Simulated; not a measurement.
# In2Sb: tests of the settings

This session on In2Sb sets out to sweep the length of the Broyden history, then sweep the mixing preconditioner.

Program: an electronic-structure code. Level of theory: DFT PBEsol, scalar-relativistic, plane waves, PAW. These are calculated values, not measurements.

2 further runs of the same task are left out: 1 that didn't finish, 1 set aside as unsound or not needed. Runs told in other sessions of the task aren't counted.

## 1. The system as given

It takes space group P6_3/mmc (No. 194, hexagonal). Conventional cell: a = 5.380 Å, b = 5.380 Å, c = 6.723 Å, α = 90.00°, β = 90.00°, γ = 120.00°. Around In (site symmetry -6m2) lie 5 Sb at 3.11 to 3.36 Å and 6 In at 3.53 Å. Around In (site symmetry -3m) lie 8 In at 3.36 to 3.53 Å and 6 Sb at 3.53 Å. Sb (site symmetry -6m2) is surrounded by 11 In at 3.11 to 3.53 Å.

Coordinates:

```xyz
6
Lattice="5.3799 0.0000 0.0000 -2.6900 4.6591 0.0000 0.0000 0.0000 6.7226" Properties=species:S:1:pos:R:3 pbc="T T T"
In    2.6900    1.5530    1.6806
In    0.0000    3.1061    5.0419
In    0.0000    0.0000    3.3613
In    0.0000    0.0000    0.0000
Sb    2.6900    1.5530    5.0419
Sb    0.0000    3.1061    1.6806
```

The structure comes from the Materials Project (structure only); it is used as listed.

## 2. The base input

Contents of input.yaml:

```yaml
crystal:
  lattice:
    - [5.3799042018, 0.0, 0.0]
    - [-2.6899521009, 4.6591337087, 0.0]
    - [0.0, 0.0, 6.722552]
  atoms:
    - { symbol: In, position: [0.66666667, 0.33333333, 0.25] }
    - { symbol: In, position: [0.33333333, 0.66666667, 0.75] }
    - { symbol: In, position: [0.0, 0.0, 0.5] }
    - { symbol: In, position: [0.0, 0.0, 0.0] }
    - { symbol: Sb, position: [0.66666667, 0.33333333, 0.75] }
    - { symbol: Sb, position: [0.33333333, 0.66666667, 0.25] }
basis:
  ecutwfc: 420
kpoints:
  mp_grid: { grid: [12, 12, 6] }
hamiltonian:
  xc: pbesol
scf:
  occupations: { method: gaussian, width: 0.1 }
output:
  forces: true
  stress: true
  eigenvalues: true
  populations: true
```

It was run beforehand and gave: -5819.6187 eV/atom at zero smearing, pressure -2.56 GPa, largest force 0.000 eV/Å, no gap on the mesh, in 7 SCF cycles and 83 s.

## 3. Length of the Broyden history: 2

Contents of input.yaml:

```yaml
crystal:
  lattice:
    - [5.3799042018, 0.0, 0.0]
    - [-2.6899521009, 4.6591337087, 0.0]
    - [0.0, 0.0, 6.722552]
  atoms:
    - { symbol: In, position: [0.6666666667, 0.3333333333, 0.25] }
    - { symbol: In, position: [0.3333333333, 0.6666666667, 0.75] }
    - { symbol: In, position: [0.0, 0.0, 0.5] }
    - { symbol: In, position: [0.0, 0.0, 0.0] }
    - { symbol: Sb, position: [0.6666666667, 0.3333333333, 0.75] }
    - { symbol: Sb, position: [0.3333333333, 0.6666666667, 0.25] }
basis:
  ecutwfc: 420
kpoints:
  mp_grid: { grid: [12, 12, 6] }
hamiltonian:
  xc: pbesol
scf:
  occupations: { method: gaussian, width: 0.1 }
  mixing: { ndim: 2, algorithm: broyden }
  max_iter: 120
  lower_state_search: "off"
  initial_density: { chi_scale: 0, normalization: atom }
output:
  forces: true
  stress: true
  eigenvalues: true
```

The run is started by

```console
$ dft run input.yaml --threads 1 --pin off --max-ram 2560MiB --backend cpu --events-out ev --progress --plain --runs-dir out
```

What it wrote, shortened:

```text
Warning: RAYON_NUM_THREADS=1 ignored (pool sized by the plan → 1); use --threads N
[...]
Pseudopotentials: kind: paw
Pseudopotential: In, paw, valence charge 13, recommended cutoff 420 eV (normal), In.paw
Pseudopotential: Sb, paw, valence charge 15, recommended cutoff 420 eV (normal), Sb.paw
Functional definition: PBEsol
[...]
Crystal: 6 atoms, lattice volume = 168.505 Å³
Basis set: ecut = 420 eV, 3281 PW (Γ), exchange–correlation on 72×72×90 points (8 copies of the dense FFT grid, shifted against one another)
Bands: 50, of which v1, the nominal top of the filled ones, is band 41 counted from 1 (40 counted from 0)
Symmetry: 24 space group operations
Space group: P63/mmc (ITA 194), of the structure as read, at distance tolerance 5.5e-5 Å
k-points: 76 of 864
[...]
SCF iter   1: F=—  HF=-34917.970570 eV  |F-HF|=—  |Δ(HF+E_count)|=         —  Δρ=1.40e-2  dr2=6.67e-1  ethr=3.10e-3  ⟨swp⟩=6.9  Hψ=16063  notcnv=0  defer=3
[...]
SCF iter  10: F=-34917.721932 eV  HF=-34917.721932 eV  |F-HF|=1.44e-8  |Δ(HF+E_count)|=   4.36e-9  Δρ=4.83e-6  dr2=5.34e-8  ethr=1.22e-10  ⟨swp⟩=10.1  Hψ=16048  notcnv=0
[...]
SCF converged after 10 iterations
Stability not checked: this state was not tested for a lower state beside it, because the mixer in use, unlike msr1, does not test its closes by its own steps (another_mixer; see scf.mixing.algorithm and scf.lower_state_search)
Free energy (F): -34917.721932 eV
[...]
E sigma→0 (E₀):  -34917.712315 eV
Entropy (-TS):   -0.019235 eV (-3.206 meV/atom)
Fermi energy:    9.692308 eV
[...]
--- Forces (eV/Å), atoms counted from 1 ---
  atom   1  In     0.00000000     0.00000000     0.00000000
  atom   2  In     0.00000000    -0.00000000     0.00000000
  atom   3  In    -0.00000000     0.00000000    -0.00000000
  atom   4  In     0.00000000     0.00000000     0.00000000
  atom   5  Sb    -0.00000000     0.00000000     0.00000000
  atom   6  Sb     0.00000000    -0.00000000     0.00000000
[...]
--- Stress (GPa, compression-positive) ---
       -2.082086      -0.000000       0.000000
        0.000000      -2.082086       0.000000
        0.000000       0.000000      -3.504662
  P = ⅓ Tr σ = -2.5563 GPa (-25.563 kbar)
--- Band table (eV; the first three rows and the last of 76) ---
[...]
```

Wall time 86 s (1 thread of Intel Xeon at 2.50GHz (Skylake/Cascade Lake), shared host); peak memory 0.69 GiB.

Read-out: -5819.6187 eV/atom at zero smearing, pressure -2.56 GPa and no gap on the mesh.

## 4. Length of the Broyden history: 3

Changes to input.yaml since step 3:

```diff
@@ -20,3 +20,3 @@
   occupations: { method: gaussian, width: 0.1 }
-  mixing: { ndim: 2, algorithm: broyden }
+  mixing: { ndim: 3, algorithm: broyden }
   max_iter: 120
```

The run is started by

```console
$ dft run input.yaml --threads 1 --pin off --max-ram 2560MiB --backend cpu --events-out ev --progress --plain --runs-dir out
```

What it wrote, shortened:

```text
Warning: RAYON_NUM_THREADS=1 ignored (pool sized by the plan → 1); use --threads N
[...]
[... 4 set-up lines as earlier in the session ...]
[...]
Crystal: 6 atoms, lattice volume = 168.505 Å³
Basis set: ecut = 420 eV, 3281 PW (Γ), exchange–correlation on 72×72×90 points (8 copies of the dense FFT grid, shifted against one another)
Bands: 50, of which v1, the nominal top of the filled ones, is band 41 counted from 1 (40 counted from 0)
[... 2 set-up lines as earlier in the session ...]
k-points: 76 of 864
[...]
SCF converged after 10 iterations
Stability not checked: this state was not tested for a lower state beside it, because the mixer in use, unlike msr1, does not test its closes by its own steps (another_mixer; see scf.mixing.algorithm and scf.lower_state_search)
Free energy (F): -34917.721932 eV
[...]
E sigma→0 (E₀):  -34917.712315 eV
Entropy (-TS):   -0.019235 eV (-3.206 meV/atom)
Fermi energy:    9.692311 eV
[...]
--- Forces (eV/Å), atoms counted from 1 ---
  atom   1  In    -0.00000000     0.00000000     0.00000000
  atom   2  In     0.00000000    -0.00000000     0.00000000
  atom   3  In     0.00000000     0.00000000    -0.00000000
  atom   4  In     0.00000000     0.00000000     0.00000000
  atom   5  Sb     0.00000000     0.00000000     0.00000000
  atom   6  Sb     0.00000000    -0.00000000     0.00000000
[...]
--- Stress (GPa, compression-positive) ---
       -2.082069      -0.000000       0.000000
       -0.000000      -2.082069       0.000000
        0.000000       0.000000      -3.504573
  P = ⅓ Tr σ = -2.5562 GPa (-25.562 kbar)
--- Band table (eV; the first three rows and the last of 76) ---
[...]
```

Run time: 88 s. Hardware: 1 thread of Intel Xeon at 2.50GHz (Skylake/Cascade Lake), shared host; peak memory 0.69 GiB.

Read-out: -5819.6187 eV/atom at zero smearing, pressure -2.56 GPa and no gap on the mesh.

## 5. Length of the Broyden history set to 5

Changes to input.yaml since step 4:

```diff
@@ -20,3 +20,3 @@
   occupations: { method: gaussian, width: 0.1 }
-  mixing: { ndim: 3, algorithm: broyden }
+  mixing: { ndim: 5, algorithm: broyden }
   max_iter: 120
```

The run is started by

```console
$ dft run input.yaml --threads 1 --pin off --max-ram 2560MiB --backend cpu --events-out ev --progress --plain --runs-dir out
```

What it wrote, shortened:

```text
Warning: RAYON_NUM_THREADS=1 ignored (pool sized by the plan → 1); use --threads N
[...]
[... 4 set-up lines as earlier in the session ...]
[...]
Crystal: 6 atoms, lattice volume = 168.505 Å³
Basis set: ecut = 420 eV, 3281 PW (Γ), exchange–correlation on 72×72×90 points (8 copies of the dense FFT grid, shifted against one another)
Bands: 50, of which v1, the nominal top of the filled ones, is band 41 counted from 1 (40 counted from 0)
[... 2 set-up lines as earlier in the session ...]
k-points: 76 of 864
[...]
SCF converged after 9 iterations
Stability not checked: this state was not tested for a lower state beside it, because the mixer in use, unlike msr1, does not test its closes by its own steps (another_mixer; see scf.mixing.algorithm and scf.lower_state_search)
Free energy (F): -34917.721932 eV
[...]
E sigma→0 (E₀):  -34917.712315 eV
Entropy (-TS):   -0.019235 eV (-3.206 meV/atom)
Fermi energy:    9.692307 eV
[...]
--- Forces (eV/Å), atoms counted from 1 ---
  atom   1  In     0.00000000     0.00000000     0.00000000
  atom   2  In    -0.00000000     0.00000000     0.00000000
  atom   3  In     0.00000000    -0.00000000     0.00000000
  atom   4  In     0.00000000     0.00000000    -0.00000000
  atom   5  Sb     0.00000000     0.00000000     0.00000000
  atom   6  Sb     0.00000000    -0.00000000     0.00000000
[...]
--- Stress (GPa, compression-positive) ---
       -2.082053      -0.000000       0.000000
        0.000000      -2.082053       0.000000
        0.000000       0.000000      -3.504540
  P = ⅓ Tr σ = -2.5562 GPa (-25.562 kbar)
--- Band table (eV; the first three rows and the last of 76) ---
[...]
```

Run time: 75 s. Hardware: 1 thread of Intel Xeon at 2.50GHz (Skylake/Cascade Lake), shared host; peak memory 0.7 GiB.

This run gives -5819.6187 eV/atom at zero smearing, pressure -2.56 GPa and no gap on the mesh.

## 6. Length of the Broyden history set to 16

Changes to input.yaml since step 5:

```diff
@@ -20,3 +20,3 @@
   occupations: { method: gaussian, width: 0.1 }
-  mixing: { ndim: 5, algorithm: broyden }
+  mixing: { ndim: 16, algorithm: broyden }
   max_iter: 120
```

The run is started by

```console
$ dft run input.yaml --threads 1 --pin off --max-ram 2560MiB --backend cpu --events-out ev --progress --plain --runs-dir out
```

What it wrote, shortened:

```text
Warning: RAYON_NUM_THREADS=1 ignored (pool sized by the plan → 1); use --threads N
[...]
[... 4 set-up lines as earlier in the session ...]
[...]
Crystal: 6 atoms, lattice volume = 168.505 Å³
Basis set: ecut = 420 eV, 3281 PW (Γ), exchange–correlation on 72×72×90 points (8 copies of the dense FFT grid, shifted against one another)
Bands: 50, of which v1, the nominal top of the filled ones, is band 41 counted from 1 (40 counted from 0)
[... 2 set-up lines as earlier in the session ...]
k-points: 76 of 864
[...]
SCF converged after 9 iterations
Stability not checked: this state was not tested for a lower state beside it, because the mixer in use, unlike msr1, does not test its closes by its own steps (another_mixer; see scf.mixing.algorithm and scf.lower_state_search)
Free energy (F): -34917.721932 eV
[...]
E sigma→0 (E₀):  -34917.712315 eV
Entropy (-TS):   -0.019235 eV (-3.206 meV/atom)
Fermi energy:    9.692320 eV
[...]
--- Forces (eV/Å), atoms counted from 1 ---
  atom   1  In    -0.00000000     0.00000000     0.00000000
  atom   2  In     0.00000000    -0.00000000     0.00000000
  atom   3  In     0.00000000    -0.00000000    -0.00000000
  atom   4  In     0.00000000    -0.00000000     0.00000000
  atom   5  Sb    -0.00000000     0.00000000     0.00000000
  atom   6  Sb     0.00000000    -0.00000000     0.00000000
[...]
--- Stress (GPa, compression-positive) ---
       -2.082056       0.000000       0.000000
       -0.000000      -2.082056       0.000000
        0.000000       0.000000      -3.504557
  P = ⅓ Tr σ = -2.5562 GPa (-25.562 kbar)
--- Band table (eV; the first three rows and the last of 76) ---
[...]
```

It took 77 s on 1 thread of Intel Xeon at 2.50GHz (Skylake/Cascade Lake), shared host; peak memory 0.7 GiB.

This run gives -5819.6187 eV/atom at zero smearing, pressure -2.56 GPa and no gap on the mesh.

(Part 1 of 2 ends here.)
